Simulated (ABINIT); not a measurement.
The system is CoIr.

```
Ir Co
1.0
     2.67464    0.00000    0.00000
    -1.33732    2.31631    0.00000
     0.00000    0.00000    4.10252
Ir Co
1 1
Direct
  0.66667 0.33333 0.50000
  0.00000 0.00000 0.00000
```

The cell comes from a database or a generator and needn't be the stable form of this composition.

* Program: ABINIT 10.8.3 (patched build)
* Task: relaxation of cell and atoms
* Functional: LDA
* Potentials or basis: JTH PAW LDA v2.0
* Cutoff: 707 eV
* k mesh: 9 × 9 × 6
* Occupations: fermi-dirac, width 0.05 eV
* Spin: collinear spin, ferromagnetic start
* Starting moments: [0.6, 2.0] μB

At the start: pressure -13.5 GPa; volume 12.71 Å³/atom.

Q: Where does the relaxation end?

A: Over 5 steps the energy falls by 26.4 meV/atom and the volume is 12.10 Å³/atom (-4.8 %); space group P-6m2 (No. 187, to 0.05 Å); moment 1.23 μB per cell.

Step by step:
```
step  energy change (eV)  largest force (eV/Å)  pressure (GPa)  volume (Å³)
   1              0.0000                0.0000          -13.46        25.42
   2             -0.0511                0.0000           -1.97        24.38
   3             -0.0525                0.0000            0.10        24.21
   4             -0.0528                0.0000            0.18        24.20
   5             -0.0529                0.0000            0.00        24.20
```

Final structure:
```yaml
crystal:
  lattice:
    - [2.63678, 0.00000, 0.00000]
    - [-1.31839, 2.28352, 0.00000]
    - [0.00000, 0.00000, 4.01942]
  atoms:
    - { symbol: Ir, position: [0.66667, 0.33333, 0.50000] }
    - { symbol: Co, position: [0.00000, 0.00000, 0.00000] }
```

Caveat: small starting moments can end in a higher magnetic state in this program; the atomic spheres overlap.

Cost: the LDA cell relaxation behind this (2 atoms in its input) took 2.8 min of wall time on 4 MPI ranks of Arm Neoverse V2. The command was `mpirun --bind-to none -np 4 abinit run.abi > log 2>&1`. The host was shared, so the time is rough.
